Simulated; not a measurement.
# TaO₂F₂ (quartet): from a generated start to a stationary point

Aim: relax a generated start of TaO₂F₂ (quartet) and see which bonds hold.

Program: an electronic-structure code, Gaussian basis. Level of theory: UKS PBE0/def2-TZVP. These are calculated values, not measurements.

## 1. The starting structure

5 atoms, charge 0, spin multiplicity 4.

Atoms are counted from 1 here; the program's logs count them from 0.

Bond lengths: Ta1–O2 1.835 Å, Ta1–O3 1.835 Å, Ta1–F4 1.826 Å, Ta1–F5 1.826 Å. Angles: O2–Ta1–O3 67.9°, O2–Ta1–F4 98.7°, O2–Ta1–F5 163.1°, O3–Ta1–F4 163.1°, O3–Ta1–F5 98.7°, F4–Ta1–F5 96.1°.

Coordinates:

```xyz
5
F2O2Ta
Ta    0.00082    0.00009   -0.00923
O    -0.04618    1.00580    1.52480
O    -0.22233   -1.03635    1.48840
F    -0.11197    1.35218   -1.23094
F     0.33026   -1.32735   -1.21870
```

The start was built by rule and, where that kept it together, relaxed with GFN2-xTB. Sticks and bond lists go by distance. No spin-orbit coupling is included. Elements past krypton take def2 core potentials. 

## 2. The run

in.yaml reads:

```yaml
crystal:
  periodic: [false, false, false]
  atoms:
    - {symbol: Ta, position_ang: [0.000823, 0.000094, -0.009230]}
    - {symbol: O, position_ang: [-0.046175, 1.005802, 1.524804]}
    - {symbol: O, position_ang: [-0.222332, -1.036353, 1.488402]}
    - {symbol: F, position_ang: [-0.111974, 1.352182, -1.230942]}
    - {symbol: F, position_ang: [0.330262, -1.327346, -1.218702]}
basis:
  gaussian: {orbitals: def2-TZVP}
magnetization: {spin_polarized: true, initial_magnetization: 3}
hamiltonian: {xc: pbe0}
relax: {f_tol: 0.004, max_steps: 80}
```

Launch:

```bash
> dft run in.yaml --threads 1 --pin off --events-out ev --progress --plain --max-ram 2176MiB
```

The log of the run:

```text
Functional definition: PBE0
  name "PBE0"
  cite "Adamo & Barone, J. Chem. Phys. 110, 6158 (1999) doi:10.1063/1.478522"
  cite "Perdew, Burke & Ernzerhof, Phys. Rev. Lett. 77, 3865 (1996) doi:10.1103/PhysRevLett.77.3865"
  parent pbe
  parameter a = 0.25
  parameter kappa = 0.804
  parameter beta = 0.06672455060314922
  exchange = (1 - a)*pbe_x(kappa = kappa, mu = beta*pi^2/3) + a*exact_x
  correlation = pbe_c(beta = beta)
1022 factors; their error is unknown
mean field evaluation 1: about -11066.9724 eV, gradient 4.5e1 eV
mean field evaluation 2: about -11044.2224 eV, gradient 9.6e1 eV
mean field evaluation 4: about -11073.5756 eV, gradient 2.2e0 eV
mean field evaluation 8: about -11073.6041 eV, gradient 2.4e-1 eV
mean field evaluation 16: about -11073.6181 eV, gradient 3.5e-2 eV
mean field evaluation 32: about -11073.1618 eV, gradient 6.0e0 eV
mean field -11073.65656321 eV, -406.9493727039 hartree, gradient 1.4e-6 eV, S^2 3.787318; 4 other end points of the search recorded, 0 dependent functions left out
the calculation of the forces begins
reference -11073.65659948 eV, -406.9493740370 hartree; 25, 22 occupied and 139, 142 virtual orbitals, 1022 factors
relax step   1: F+E_penalty+E_count = -11073.65656321 eV  Δ(F+E_penalty+E_count) = +0.000e0 eV  max|allowed force component| = 3.662e0 eV/Å  Δτ_max = 0.0000 Å  (148 SCF iters, accepted)
these checks for a lower state are left out or cut short: starts, cluster_reference, orbital_swaps, neighbouring_geometries, increment
1022 factors; their error is unknown
mean field -11074.26444001 eV, -406.9717117643 hartree, gradient 5.3e-6 eV, S^2 3.794103; 0 other end points of the search recorded, 0 dependent functions left out
the calculation of the forces begins
reference -11074.26447457 eV, -406.9717130345 hartree; 25, 22 occupied and 139, 142 virtual orbitals, 1022 factors
relax step   2: F+E_penalty+E_count = -11074.26444001 eV  Δ(F+E_penalty+E_count) = -6.079e-1 eV  max|allowed force component| = 6.700e-1 eV/Å  Δτ_max = 0.1379 Å  (83 SCF iters, accepted)
these checks for a lower state are left out or cut short: starts, cluster_reference, orbital_swaps, neighbouring_geometries, increment
1022 factors; their error is unknown
mean field evaluation 64: about -11074.3628 eV, gradient 2.7e-1 eV
mean field -11074.40809635 eV, -406.9769910373 hartree, gradient 1.5e-7 eV, S^2 3.787697; 0 other end points of the search recorded, 0 dependent functions left out
the calculation of the forces begins
reference -11074.40813236 eV, -406.9769923607 hartree; 25, 22 occupied and 139, 142 virtual orbitals, 1022 factors
relax step   3: F+E_penalty+E_count = -11074.40809635 eV  Δ(F+E_penalty+E_count) = -1.437e-1 eV  max|allowed force component| = 6.048e-1 eV/Å  Δτ_max = 0.1816 Å  (130 SCF iters, accepted)
these checks for a lower state are left out or cut short: starts, cluster_reference, orbital_swaps, neighbouring_geometries, increment
1022 factors; their error is unknown
mean field evaluation 96: about -11074.4763 eV, gradient 1.3e-2 eV
mean field -11074.47635285 eV, -406.9794994176 hartree, gradient 2.9e-6 eV, S^2 3.777283; 1 other end points of the search recorded, 0 dependent functions left out
the calculation of the forces begins
reference -11074.47639174 eV, -406.9795008467 hartree; 25, 22 occupied and 139, 142 virtual orbitals, 1022 factors
WARN: the results are in doubt because the forces break the atoms' symmetry
relax step   4: F+E_penalty+E_count = -11074.47635285 eV  Δ(F+E_penalty+E_count) = -6.826e-2 eV  max|allowed force component| = 5.215e-1 eV/Å  Δτ_max = 0.1945 Å  (258 SCF iters, accepted)
these checks for a lower state are left out or cut short: starts, cluster_reference, orbital_swaps, neighbouring_geometries, increment
1022 factors; their error is unknown
mean field evaluation 128: about -11074.5031 eV, gradient 3.6e-6 eV
mean field -11074.50314934 eV, -406.9804841704 hartree, gradient 3.6e-6 eV, S^2 3.775742; 0 other end points of the search recorded, 0 dependent functions left out
the calculation of the forces begins
reference -11074.50318886 eV, -406.9804856226 hartree; 25, 22 occupied and 139, 142 virtual orbitals, 1022 factors
relax step   5: F+E_penalty+E_count = -11074.50314934 eV  Δ(F+E_penalty+E_count) = -2.680e-2 eV  max|allowed force component| = 5.288e-1 eV/Å  Δτ_max = 0.0336 Å  (86 SCF iters, accepted)
these checks for a lower state are left out or cut short: starts, cluster_reference, orbital_swaps, neighbouring_geometries, increment
1022 factors; their error is unknown
mean field -11074.51600023 eV, -406.9809564320 hartree, gradient 9.6e-6 eV, S^2 3.775817; 0 other end points of the search recorded, 0 dependent functions left out
the calculation of the forces begins
reference -11074.51603976 eV, -406.9809578847 hartree; 25, 22 occupied and 139, 142 virtual orbitals, 1022 factors
relax step   6: F+E_penalty+E_count = -11074.51600023 eV  Δ(F+E_penalty+E_count) = -1.285e-2 eV  max|allowed force component| = 6.042e-1 eV/Å  Δτ_max = 0.0194 Å  (86 SCF iters, accepted)
these checks for a lower state are left out or cut short: starts, cluster_reference, orbital_swaps, neighbouring_geometries, increment
1022 factors; their error is unknown
mean field -11074.47075239 eV, -406.9792936046 hartree, gradient 1.6e-5 eV, S^2 3.769674; 0 other end points of the search recorded, 0 dependent functions left out
the calculation of the forces begins
reference -11074.47079263 eV, -406.9792950833 hartree; 25, 22 occupied and 139, 142 virtual orbitals, 1022 factors
relax step   7: F+E_penalty+E_count = -11074.47075239 eV  Δ(F+E_penalty+E_count) = +4.525e-2 eV  max|allowed force component| = 2.273e0 eV/Å  Δτ_max = 0.1954 Å  (69 SCF iters, rejected (line search))
these checks for a lower state are left out or cut short: starts, cluster_reference, orbital_swaps, neighbouring_geometries, increment
1022 factors; their error is unknown
mean field evaluation 160: about -11074.5726 eV, gradient 3.2e-3 eV
mean field -11074.57258676 eV, -406.9830359484 hartree, gradient 1.2e-5 eV, S^2 3.779596; 0 other end points of the search recorded, 0 dependent functions left out
the calculation of the forces begins
reference -11074.57262585 eV, -406.9830373849 hartree; 25, 22 occupied and 139, 142 virtual orbitals, 1022 factors
relax step   8: F+E_penalty+E_count = -11074.57258676 eV  Δ(F+E_penalty+E_count) = -5.659e-2 eV  max|allowed force component| = 3.123e-1 eV/Å  Δτ_max = 0.0942 Å  (82 SCF iters, accepted)
these checks for a lower state are left out or cut short: starts, cluster_reference, orbital_swaps, neighbouring_geometries, increment
1022 factors; their error is unknown
mean field -11074.59601656 eV, -406.9838969776 hartree, gradient 2.0e-5 eV, S^2 3.776189; 0 other end points of the search recorded, 0 dependent functions left out
the calculation of the forces begins
reference -11074.59605513 eV, -406.9838983951 hartree; 25, 22 occupied and 139, 142 virtual orbitals, 1022 factors
relax step   9: F+E_penalty+E_count = -11074.59601656 eV  Δ(F+E_penalty+E_count) = -2.343e-2 eV  max|allowed force component| = 5.638e-1 eV/Å  Δτ_max = 0.0974 Å  (64 SCF iters, accepted)
these checks for a lower state are left out or cut short: starts, cluster_reference, orbital_swaps, neighbouring_geometries, increment
1022 factors; their error is unknown
mean field -11074.61670032 eV, -406.9846570919 hartree, gradient 3.6e-5 eV, S^2 3.774350; 0 other end points of the search recorded, 0 dependent functions left out
the calculation of the forces begins
reference -11074.61673923 eV, -406.9846585218 hartree; 25, 22 occupied and 139, 142 virtual orbitals, 1022 factors
relax step  10: F+E_penalty+E_count = -11074.61670032 eV  Δ(F+E_penalty+E_count) = -2.068e-2 eV  max|allowed force component| = 4.706e-1 eV/Å  Δτ_max = 0.0270 Å  (56 SCF iters, accepted)
these checks for a lower state are left out or cut short: starts, cluster_reference, orbital_swaps, neighbouring_geometries, increment
1022 factors; their error is unknown
mean field -11074.61748111 eV, -406.9846857854 hartree, gradient 3.3e-5 eV, S^2 3.775469; 0 other end points of the search recorded, 0 dependent functions left out
the calculation of the forces begins
reference -11074.61752123 eV, -406.9846872598 hartree; 25, 22 occupied and 139, 142 virtual orbitals, 1022 factors
relax step  11: F+E_penalty+E_count = -11074.61748111 eV  Δ(F+E_penalty+E_count) = -7.808e-4 eV  max|allowed force component| = 2.160e-1 eV/Å  Δτ_max = 0.0926 Å  (77 SCF iters, accepted)
these checks for a lower state are left out or cut short: starts, cluster_reference, orbital_swaps, neighbouring_geometries, increment
1022 factors; their error is unknown
mean field evaluation 192: about -11074.5928 eV, gradient 4.8e-2 eV
mean field -11074.62993474 eV, -406.9851434480 hartree, gradient 3.3e-5 eV, S^2 3.776220; 0 other end points of the search recorded, 0 dependent functions left out
the calculation of the forces begins
reference -11074.62997408 eV, -406.9851448937 hartree; 25, 22 occupied and 139, 142 virtual orbitals, 1022 factors
relax step  12: F+E_penalty+E_count = -11074.62993474 eV  Δ(F+E_penalty+E_count) = -1.245e-2 eV  max|allowed force component| = 3.862e-1 eV/Å  Δτ_max = 0.0657 Å  (80 SCF iters, accepted)
these checks for a lower state are left out or cut short: starts, cluster_reference, orbital_swaps, neighbouring_geometries, increment
1022 factors; their error is unknown
mean field -11074.63178737 eV, -406.9852115309 hartree, gradient 1.4e-5 eV, S^2 3.774203; 0 other end points of the search recorded, 0 dependent functions left out
the calculation of the forces begins
reference -11074.63182652 eV, -406.9852129695 hartree; 25, 22 occupied and 139, 142 virtual orbitals, 1022 factors
relax step  13: F+E_penalty+E_count = -11074.63178737 eV  Δ(F+E_penalty+E_count) = -1.853e-3 eV  max|allowed force component| = 2.438e-1 eV/Å  Δτ_max = 0.0323 Å  (75 SCF iters, accepted)
these checks for a lower state are left out or cut short: starts, cluster_reference, orbital_swaps, neighbouring_geometries, increment
1022 factors; their error is unknown
mean field -11074.62948003 eV, -406.9851267376 hartree, gradient 3.0e-5 eV, S^2 3.777322; 0 other end points of the search recorded, 0 dependent functions left out
the calculation of the forces begins
reference -11074.62951979 eV, -406.9851281987 hartree; 25, 22 occupied and 139, 142 virtual orbitals, 1022 factors
relax step  14: F+E_penalty+E_count = -11074.62948003 eV  Δ(F+E_penalty+E_count) = +2.307e-3 eV  max|allowed force component| = 1.919e-1 eV/Å  Δτ_max = 0.0764 Å  (80 SCF iters, rejected (line search))
these checks for a lower state are left out or cut short: starts, cluster_reference, orbital_swaps, neighbouring_geometries, increment
1022 factors; their error is unknown
mean field -11074.63385810 eV, -406.9852876287 hartree, gradient 3.2e-5 eV, S^2 3.775752; 0 other end points of the search recorded, 0 dependent functions left out
the calculation of the forces begins
reference -11074.63389747 eV, -406.9852890755 hartree; 25, 22 occupied and 139, 142 virtual orbitals, 1022 factors
relax step  15: F+E_penalty+E_count = -11074.63385810 eV  Δ(F+E_penalty+E_count) = -2.071e-3 eV  max|allowed force component| = 2.504e-2 eV/Å  Δτ_max = 0.0234 Å  (72 SCF iters, accepted)
these checks for a lower state are left out or cut short: starts, cluster_reference, orbital_swaps, neighbouring_geometries, increment
1022 factors; their error is unknown
mean field evaluation 224: about -11074.5969 eV, gradient 1.7e-3 eV
mean field -11074.63390369 eV, -406.9852893041 hartree, gradient 2.3e-5 eV, S^2 3.775654; 0 other end points of the search recorded, 0 dependent functions left out
the calculation of the forces begins
reference -11074.63394305 eV, -406.9852907504 hartree; 25, 22 occupied and 139, 142 virtual orbitals, 1022 factors
relax step  16: F+E_penalty+E_count = -11074.63390369 eV  Δ(F+E_penalty+E_count) = -4.559e-5 eV  max|allowed force component| = 1.011e-2 eV/Å  Δτ_max = 0.0030 Å  (72 SCF iters, accepted)
these checks for a lower state are left out or cut short: starts, cluster_reference, orbital_swaps, neighbouring_geometries, increment
1022 factors; their error is unknown
mean field -11074.63390700 eV, -406.9852894257 hartree, gradient 2.3e-5 eV, S^2 3.775649; 0 other end points of the search recorded, 0 dependent functions left out
the calculation of the forces begins
reference -11074.63394636 eV, -406.9852908722 hartree; 25, 22 occupied and 139, 142 virtual orbitals, 1022 factors
relax step  17: F+E_penalty+E_count = -11074.63390700 eV  Δ(F+E_penalty+E_count) = -3.310e-6 eV  max|allowed force component| = 2.853e-3 eV/Å  Δτ_max = 0.0007 Å  (77 SCF iters, accepted)
1022 factors; their error is unknown
mean field evaluation 256: about -11074.6339 eV, gradient 6.6e-3 eV
mean field -11074.63390700 eV, -406.9852894257 hartree, gradient 3.3e-5 eV, S^2 3.775649; 5 other end points of the search recorded, 0 dependent functions left out
the calculation of the forces begins
reference -11074.63394636 eV, -406.9852908722 hartree; 25, 22 occupied and 139, 142 virtual orbitals, 1022 factors
Total energy: -11074.63394636 eV, -406.9852908722 hartree
Atom 0 at    -0.050267     0.134524    -0.141119 Å, force    -0.000894    -0.001441     0.002853 eV/Å
Atom 1 at     0.420299     0.798686     1.478867 Å, force    -0.000262     0.000324    -0.000304 eV/Å
Atom 2 at    -0.616027    -1.080900     1.450393 Å, force     0.001023     0.001024    -0.001968 eV/Å
Atom 3 at    -0.476901     1.545659    -1.296109 Å, force     0.000092     0.000864    -0.000445 eV/Å
Atom 4 at     0.673500    -1.403590    -0.937701 Å, force     0.000042    -0.000771    -0.000136 eV/Å
Dipole moment:    -0.155210    -0.048445    -0.277663 e Å
```

It took 6.3 min on 1 thread of Intel Xeon Platinum 8375C at 2.90GHz, shared host; peak memory 0.6 GiB.

Relaxation path: (the energy doesn't fall at every step)

```tsv
step	energy from step 1 (eV)	largest force component (eV/Å)
1	0.0000	3.6617
2	-0.6079	0.6700
3	-0.7515	0.6048
4	-0.8198	0.5215
5	-0.8466	0.5288
6	-0.8594	0.6042
7	-0.8142	2.2726
8	-0.9160	0.3123
9	-0.9395	0.5638
10	-0.9601	0.4706
11	-0.9609	0.2160
12	-0.9734	0.3862
13	-0.9752	0.2438
14	-0.9729	0.1919
15	-0.9773	0.0250
16	-0.9773	0.0101
17	-0.9773	0.0029
```

Bond lengths before and after, largest changes first:

```tsv
bond	before (Å)	after (Å)	change (Å)
Ta1–O3	1.835	2.081	+0.246
Ta1–F5	1.826	1.877	+0.052
Ta1–F4	1.826	1.873	+0.047
Ta1–O2	1.835	1.813	-0.022
```

Mulliken charges at the end point, from the report:

```tsv
atom	value (e)
Ta1	1.31
O2	-0.40
O3	-0.13
F4	-0.39
F5	-0.39
```

At the end: Bond lengths: Ta1–O2 1.813 Å, Ta1–O3 2.081 Å, Ta1–F4 1.873 Å, Ta1–F5 1.877 Å. Angles: O2–Ta1–O3 66.5°, O2–Ta1–F4 109.5°, O2–Ta1–F5 125.4°, O3–Ta1–F4 148.2°, O3–Ta1–F5 87.2°, F4–Ta1–F5 116.3°.

## 3. Results

```
                  quantity           value
                     steps              17
             energy gained        0.977 eV
shift from the start (rms)         0.409 Å
              total energy  -11074.6339 eV
             dipole moment          1.55 D
                      ⟨S²⟩           3.776
```

**Reading.** The bonds of the start are those of the end. Ta1–O3 went from 1.835 to 2.081 Å. No vibrations were run, so this is a stationary point, not a proven minimum, and this spin need not be the ground state's.
